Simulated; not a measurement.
# KMgH3: a two-dimensional strain map, part 3 of 3

Aim: for KMgH3, strain the cell in the xy plane and along z independently.

DFT PBEsol, scalar-relativistic, plane waves, PAW.

### 20 At p = 0.025, q = -0.050

input.yaml reads:

```yaml
crystal:
  lattice:
    - [4.125625, 0.0, 0.0]
    - [0.0, 4.125625, 0.0]
    - [0.0, 0.0, 3.82375]
  atoms:
    - { symbol: K, position: [0.0, 0.0, 0.0] }
    - { symbol: Mg, position: [0.5, 0.5, 0.5] }
    - { symbol: H, position: [0.0, 0.5, 0.5] }
    - { symbol: H, position: [0.5, 0.0, 0.5] }
    - { symbol: H, position: [0.5, 0.5, 0.0] }
basis:
  ecutwfc: 420
kpoints:
  mp_grid: { grid: [8, 8, 8] }
hamiltonian:
  xc: pbesol
scf:
  occupations: { method: gaussian, width: 0.05 }
output:
  forces: true
  stress: true
  eigenvalues: true
```

The run is started by

```
dft run input.yaml --threads 1 --pin off --max-ram 1228MiB --backend cpu --events-out ev --progress --plain --runs-dir out
```

What it wrote (excerpt; [...] marks lines left out):

```text
[...]
SCF converged after 6 iterations
Free energy (F): -3476.361367 eV
[...]
E sigma→0 (E₀):  -3476.361367 eV
Fermi energy:    4.224315 eV
[...]
--- Forces (eV/Å), atoms counted from 1 ---
  atom   1  K      0.00000000     0.00000000     0.00000000
  atom   2  Mg     0.00000000    -0.00000000    -0.00000000
  atom   3  H      0.00000000     0.00000000     0.00000000
[...]
  atom   5  H     -0.00000000    -0.00000000    -0.00000000
[...]
--- Stress (GPa, compression-positive) ---
       -2.230047       0.000000       0.000000
        0.000000      -2.230047       0.000000
        0.000000       0.000000       1.579050
  P = ⅓ Tr σ = -0.9603 GPa (-9.603 kbar)
--- Band table (eV; the first three rows and the last of 75) ---
  k-point 0: bands = ["-70.8481", "-37.7956", "-37.7956", "-37.7768", "-25.7595", "-9.3060", "-9.3060", "-9.2422", "-2.4858", "2.4615", "2.7320", "8.3466", "8.3466", "9.5193", "10.6581"]
[...]
```

Wall time 4.7 s (1 thread of an Arm CPU, shared host); peak memory 0.34 GiB.

### 21 Point p = 0.025, q = 0.000

input.yaml: that of step 20 with these lines changed.

```diff
@@ -4,3 +4,3 @@
     - [0.0, 4.125625, 0.0]
-    - [0.0, 0.0, 3.82375]
+    - [0.0, 0.0, 4.025]
   atoms:
```

The run is started by

```
dft run input.yaml --threads 1 --pin off --max-ram 1228MiB --backend cpu --events-out ev --progress --plain --runs-dir out
```

What it wrote (excerpt; [...] marks lines left out):

```text
[...]
SCF converged after 7 iterations
Free energy (F): -3476.354550 eV
[...]
E sigma→0 (E₀):  -3476.354550 eV
Fermi energy:    3.776812 eV
[...]
--- Forces (eV/Å), atoms counted from 1 ---
  atom   1  K      0.00000000     0.00000000     0.00000000
  atom   2  Mg     0.00000000    -0.00000000    -0.00000000
  atom   3  H      0.00000000     0.00000000     0.00000000
[...]
  atom   5  H     -0.00000000    -0.00000000    -0.00000000
[...]
--- Stress (GPa, compression-positive) ---
       -2.987586       0.000000       0.000000
        0.000000      -2.987586       0.000000
        0.000000       0.000000      -1.982217
  P = ⅓ Tr σ = -2.6525 GPa (-26.525 kbar)
--- Band table (eV; the first three rows and the last of 75) ---
  k-point 0: bands = ["-71.3447", "-38.2873", "-38.2873", "-38.2806", "-26.1685", "-9.7048", "-9.7048", "-9.6875", "-2.6544", "2.2486", "2.3362", "8.0694", "8.0694", "8.4268", "10.4873"]
[...]
```

Wall time 5 s (1 thread of an Arm CPU, shared host); peak memory 0.35 GiB.

### 22 At p = 0.025, q = 0.050

input.yaml: that of step 21 with these lines changed.

```diff
@@ -4,3 +4,3 @@
     - [0.0, 4.125625, 0.0]
-    - [0.0, 0.0, 4.025]
+    - [0.0, 0.0, 4.22625]
   atoms:
```

The run is started by

```
dft run input.yaml --threads 1 --pin off --max-ram 1228MiB --backend cpu --events-out ev --progress --plain --runs-dir out
```

What it wrote (excerpt; [...] marks lines left out):

```text
[...]
SCF converged after 6 iterations
Free energy (F): -3476.285082 eV
[...]
E sigma→0 (E₀):  -3476.285082 eV
Fermi energy:    3.383580 eV
[...]
--- Forces (eV/Å), atoms counted from 1 ---
  atom   1  K     -0.00000000    -0.00000000     0.00000000
  atom   2  Mg     0.00000000    -0.00000000     0.00000000
  atom   3  H      0.00000000    -0.00000000     0.00000000
[...]
--- Stress (GPa, compression-positive) ---
       -3.554554       0.000000       0.000000
        0.000000      -3.554554       0.000000
        0.000000       0.000000      -4.350041
  P = ⅓ Tr σ = -3.8197 GPa (-38.197 kbar)
--- Band table (eV; the first three rows and the last of 75) ---
  k-point 0: bands = ["-71.7979", "-38.7420", "-38.7350", "-38.7350", "-26.5522", "-10.0930", "-10.0786", "-10.0786", "-2.8094", "1.9626", "2.0473", "7.4911", "7.8197", "7.8197", "10.0675"]
[...]
```

Wall time 4.9 s (1 thread of an Arm CPU, shared host); peak memory 0.35 GiB.

### 23 p = 0.050, q = -0.025

input.yaml: that of step 22 with these lines changed.

```diff
@@ -2,5 +2,5 @@
   lattice:
-    - [4.125625, 0.0, 0.0]
-    - [0.0, 4.125625, 0.0]
-    - [0.0, 0.0, 4.22625]
+    - [4.22625, 0.0, 0.0]
+    - [0.0, 4.22625, 0.0]
+    - [0.0, 0.0, 3.924375]
   atoms:
```

The run is started by

```
dft run input.yaml --threads 1 --pin off --max-ram 1228MiB --backend cpu --events-out ev --progress --plain --runs-dir out
```

What it wrote (excerpt; [...] marks lines left out):

```text
[...]
SCF converged after 6 iterations
Free energy (F): -3476.298097 eV
[...]
E sigma→0 (E₀):  -3476.298097 eV
Fermi energy:    3.598207 eV
[...]
--- Forces (eV/Å), atoms counted from 1 ---
  atom   1  K     -0.00000000    -0.00000000     0.00000000
  atom   2  Mg     0.00000000    -0.00000000     0.00000000
  atom   3  H      0.00000000    -0.00000000     0.00000000
[...]
  atom   5  H     -0.00000000    -0.00000000     0.00000000
[...]
--- Stress (GPa, compression-positive) ---
       -4.034982       0.000000       0.000000
        0.000000      -4.034982       0.000000
        0.000000       0.000000      -1.141587
  P = ⅓ Tr σ = -3.0705 GPa (-30.705 kbar)
--- Band table (eV; the first three rows and the last of 75) ---
  k-point 0: bands = ["-71.5536", "-38.5001", "-38.5001", "-38.4805", "-26.3548", "-9.8994", "-9.8994", "-9.8502", "-2.7377", "2.0283", "2.2598", "7.6188", "7.6188", "8.7003", "10.0225"]
[...]
```

It took 4.5 s on 1 thread of an Arm CPU, shared host; peak memory 0.35 GiB.

### 24 Point p = 0.050, q = 0.025

input.yaml: that of step 23 with these lines changed.

```diff
@@ -4,3 +4,3 @@
     - [0.0, 4.22625, 0.0]
-    - [0.0, 0.0, 3.924375]
+    - [0.0, 0.0, 4.125625]
   atoms:
```

The run is started by

```
dft run input.yaml --threads 1 --pin off --max-ram 1228MiB --backend cpu --events-out ev --progress --plain --runs-dir out
```

What it wrote (excerpt; [...] marks lines left out):

```text
[...]
SCF converged after 6 iterations
Free energy (F): -3476.240420 eV
[...]
E sigma→0 (E₀):  -3476.240420 eV
Fermi energy:    3.192829 eV
[...]
--- Forces (eV/Å), atoms counted from 1 ---
  atom   1  K     -0.00000000    -0.00000000     0.00000000
  atom   2  Mg     0.00000000     0.00000000     0.00000000
  atom   3  H      0.00000000     0.00000000     0.00000000
[...]
--- Stress (GPa, compression-positive) ---
       -4.563797       0.000000       0.000000
        0.000000      -4.563797       0.000000
        0.000000       0.000000      -3.812913
  P = ⅓ Tr σ = -4.3135 GPa (-43.135 kbar)
--- Band table (eV; the first three rows and the last of 75) ---
  k-point 0: bands = ["-72.0172", "-38.9586", "-38.9586", "-38.9518", "-26.7375", "-10.2732", "-10.2732", "-10.2598", "-2.8813", "1.8296", "1.9050", "7.3726", "7.3726", "7.7028", "9.8620"]
[...]
```

It took 5.1 s on 1 thread of an Arm CPU, shared host; peak memory 0.35 GiB.

### 25 At p = -0.025, q = -0.025

input.yaml: that of step 24 with these lines changed.

```diff
@@ -2,5 +2,5 @@
   lattice:
-    - [4.22625, 0.0, 0.0]
-    - [0.0, 4.22625, 0.0]
-    - [0.0, 0.0, 4.125625]
+    - [3.924375, 0.0, 0.0]
+    - [0.0, 3.924375, 0.0]
+    - [0.0, 0.0, 3.924375]
   atoms:
```

The run is started by

```
dft run input.yaml --threads 1 --pin off --max-ram 1228MiB --backend cpu --events-out ev --progress --plain --runs-dir out
```

What it wrote (excerpt; [...] marks lines left out):

```text
[...]
SCF converged after 6 iterations
Free energy (F): -3476.396666 eV
[...]
E sigma→0 (E₀):  -3476.396666 eV
Fermi energy:    4.878232 eV
[...]
--- Forces (eV/Å), atoms counted from 1 ---
  atom   1  K     -0.00000000     0.00000000     0.00000000
  atom   2  Mg     0.00000000    -0.00000000     0.00000000
  atom   3  H      0.00000000     0.00000000     0.00000000
[...]
  atom   5  H     -0.00000000     0.00000000    -0.00000000
[...]
--- Stress (GPa, compression-positive) ---
        1.559342      -0.000000       0.000000
       -0.000000       1.559342      -0.000000
        0.000000       0.000000       1.559342
  P = ⅓ Tr σ = 1.5593 GPa (15.593 kbar)
--- Band table (eV; the first three rows and the last of 35) ---
  k-point 0: bands = ["-70.1179", "-37.0606", "-37.0606", "-37.0606", "-25.1310", "-8.6555", "-8.6555", "-8.6555", "-2.1892", "3.0912", "3.0912", "9.5295", "9.5295", "9.5295", "11.8152"]
[...]
```

Wall time 2.2 s (1 thread of an Arm CPU, shared host); peak memory 0.3 GiB.

### 26 Point p = -0.025, q = 0.025

input.yaml: that of step 25 with these lines changed.

```diff
@@ -4,3 +4,3 @@
     - [0.0, 3.924375, 0.0]
-    - [0.0, 0.0, 3.924375]
+    - [0.0, 0.0, 4.125625]
   atoms:
```

The run is started by

```
dft run input.yaml --threads 1 --pin off --max-ram 1228MiB --backend cpu --events-out ev --progress --plain --runs-dir out
```

What it wrote (excerpt; [...] marks lines left out):

```text
[...]
SCF converged after 7 iterations
Free energy (F): -3476.390510 eV
[...]
E sigma→0 (E₀):  -3476.390510 eV
Fermi energy:    4.438922 eV
[...]
--- Forces (eV/Å), atoms counted from 1 ---
  atom   1  K     -0.00000000     0.00000000     0.00000000
  atom   2  Mg     0.00000000    -0.00000000    -0.00000000
  atom   3  H      0.00000000     0.00000000     0.00000000
[...]
  atom   5  H     -0.00000000    -0.00000000    -0.00000000
[...]
--- Stress (GPa, compression-positive) ---
        0.580611       0.000000       0.000000
        0.000000       0.580611       0.000000
        0.000000       0.000000      -1.967160
  P = ⅓ Tr σ = -0.2686 GPa (-2.686 kbar)
--- Band table (eV; the first three rows and the last of 75) ---
  k-point 0: bands = ["-70.6158", "-37.5665", "-37.5530", "-37.5530", "-25.5562", "-9.1112", "-9.0682", "-9.0682", "-2.3908", "2.6502", "2.8667", "8.4906", "9.2282", "9.2282", "11.0348"]
[...]
```

It took 4.6 s on 1 thread of an Arm CPU, shared host; peak memory 0.34 GiB.

### 27 At p = 0.025, q = -0.025

input.yaml: that of step 26 with these lines changed.

```diff
@@ -2,5 +2,5 @@
   lattice:
-    - [3.924375, 0.0, 0.0]
-    - [0.0, 3.924375, 0.0]
-    - [0.0, 0.0, 4.125625]
+    - [4.125625, 0.0, 0.0]
+    - [0.0, 4.125625, 0.0]
+    - [0.0, 0.0, 3.924375]
   atoms:
```

The run is started by

```
dft run input.yaml --threads 1 --pin off --max-ram 1228MiB --backend cpu --events-out ev --progress --plain --runs-dir out
```

What it wrote (excerpt; [...] marks lines left out):

```text
[...]
SCF converged after 6 iterations
Free energy (F): -3476.367453 eV
[...]
E sigma→0 (E₀):  -3476.367453 eV
Fermi energy:    3.993999 eV
[...]
--- Forces (eV/Å), atoms counted from 1 ---
  atom   1  K      0.00000000     0.00000000     0.00000000
  atom   2  Mg     0.00000000    -0.00000000    -0.00000000
  atom   3  H     -0.00000000     0.00000000     0.00000000
[...]
  atom   5  H      0.00000000    -0.00000000    -0.00000000
[...]
--- Stress (GPa, compression-positive) ---
       -2.635351       0.000000       0.000000
        0.000000      -2.635351       0.000000
        0.000000       0.000000      -0.375751
  P = ⅓ Tr σ = -1.8822 GPa (-18.822 kbar)
--- Band table (eV; the first three rows and the last of 75) ---
  k-point 0: bands = ["-71.1012", "-38.0463", "-38.0463", "-38.0333", "-25.9676", "-9.5089", "-9.5089", "-9.4707", "-2.5718", "2.3536", "2.5315", "8.2044", "8.2044", "8.9515", "10.5714"]
[...]
```

Run time: 4.6 s. Hardware: 1 thread of an Arm CPU, shared host; peak memory 0.34 GiB.

### 28 At p = 0.025, q = 0.025

input.yaml: that of step 27 with these lines changed.

```diff
@@ -4,3 +4,3 @@
     - [0.0, 4.125625, 0.0]
-    - [0.0, 0.0, 3.924375]
+    - [0.0, 0.0, 4.125625]
   atoms:
```

The run is started by

```
dft run input.yaml --threads 1 --pin off --max-ram 1228MiB --backend cpu --events-out ev --progress --plain --runs-dir out
```

What it wrote (excerpt; [...] marks lines left out):

```text
Warning: RAYON_NUM_THREADS=1 ignored (pool sized by the plan → 1); use --threads N
[...]
[... 5 set-up lines as earlier in the session ...]
[...]
Crystal: 5 atoms, lattice volume = 70.221 Å³
[...]
  atom   5  H      0.00000000    -0.00000000     0.00000000
[...]
--- Stress (GPa, compression-positive) ---
       -3.291738       0.000000       0.000000
        0.000000      -3.291738      -0.000000
        0.000000      -0.000000      -3.291738
  P = ⅓ Tr σ = -3.2917 GPa (-32.917 kbar)
--- Band table (eV; the first three rows and the last of 35) ---
  k-point 0: bands = ["-71.5761", "-38.5159", "-38.5159", "-38.5159", "-26.3637", "-9.8950", "-9.8950", "-9.8950", "-2.7334", "2.1467", "2.1467", "7.9414", "7.9414", "7.9414", "10.4049"]
[...]
```

Run time: 2.5 s. Hardware: 1 thread of an Arm CPU, shared host; peak memory 0.32 GiB.

### 29 All points together

Energy above the undisturbed cell in meV/atom; points alike by symmetry are filled in, and a dash was not computed:

| p \ q | -0.050 | -0.025 | 0.000 | 0.025 | 0.050 |
| --- | --- | --- | --- | --- | --- |
| -0.050 | 19.3 | 12.0 | 8.9 | 9.5 | 12.9 |
| -0.025 | 5.7 | 0.5 | -0.6 | 1.7 | 6.8 |
| 0.000 | 2.4 | -0.8 | 0.0 | 4.0 | 10.7 |
| 0.025 | 7.5 | 6.3 | 8.9 | 14.6 | 22.8 |
| 0.050 | 19.6 | 20.2 | 24.5 | 31.7 | 41.4 |

Pressure in GPa:

| p \ q | -0.050 | -0.025 | 0.000 | 0.025 | 0.050 |
| --- | --- | --- | --- | --- | --- |
| -0.050 | 5.3 | 4.0 | 2.9 | 1.9 | 1.1 |
| -0.025 | 2.7 | 1.6 | 0.6 | -0.3 | -1.0 |
| 0.000 | 0.7 | -0.4 | -1.2 | -2.0 | -2.6 |
| 0.025 | -1.0 | -1.9 | -2.7 | -3.3 | -3.8 |
| 0.050 | -2.3 | -3.1 | -3.8 | -4.3 | -4.8 |

Gap on the mesh in eV:

| p \ q | -0.050 | -0.025 | 0.000 | 0.025 | 0.050 |
| --- | --- | --- | --- | --- | --- |
| -0.050 | 2.78 | 2.67 | 2.58 | 2.49 | 2.41 |
| -0.025 | 2.59 | 2.50 | 2.40 | 2.32 | 2.24 |
| 0.000 | 2.42 | 2.33 | 2.24 | 2.16 | 2.09 |
| 0.025 | 2.28 | 2.18 | 2.09 | 2.02 | 1.94 |
| 0.050 | 2.15 | 2.05 | 1.96 | 1.88 | 1.81 |

### 30 Summary of results

What follows sums up all 3 parts.

| quantity | value |
| --- | --- |
| highest point | 41.4 meV/atom at (p, q) = (0.050, 0.050) |
| lowest point away from the origin | -0.8 meV/atom at (0.000, -0.025) |

In words: Of the points run, the lowest is (0.000, -0.025), 0.8 meV/atom below the undisturbed cell, which was taken as given and not relaxed at this level. At |p| = |q| = 0.050, points where p and q have the same sign cost 30.4 meV/atom on average, those of opposite sign 16.3: stretching in the plane is cheaper with a contraction along z. The gap on the mesh runs from 1.81 to 2.78 eV over the map.
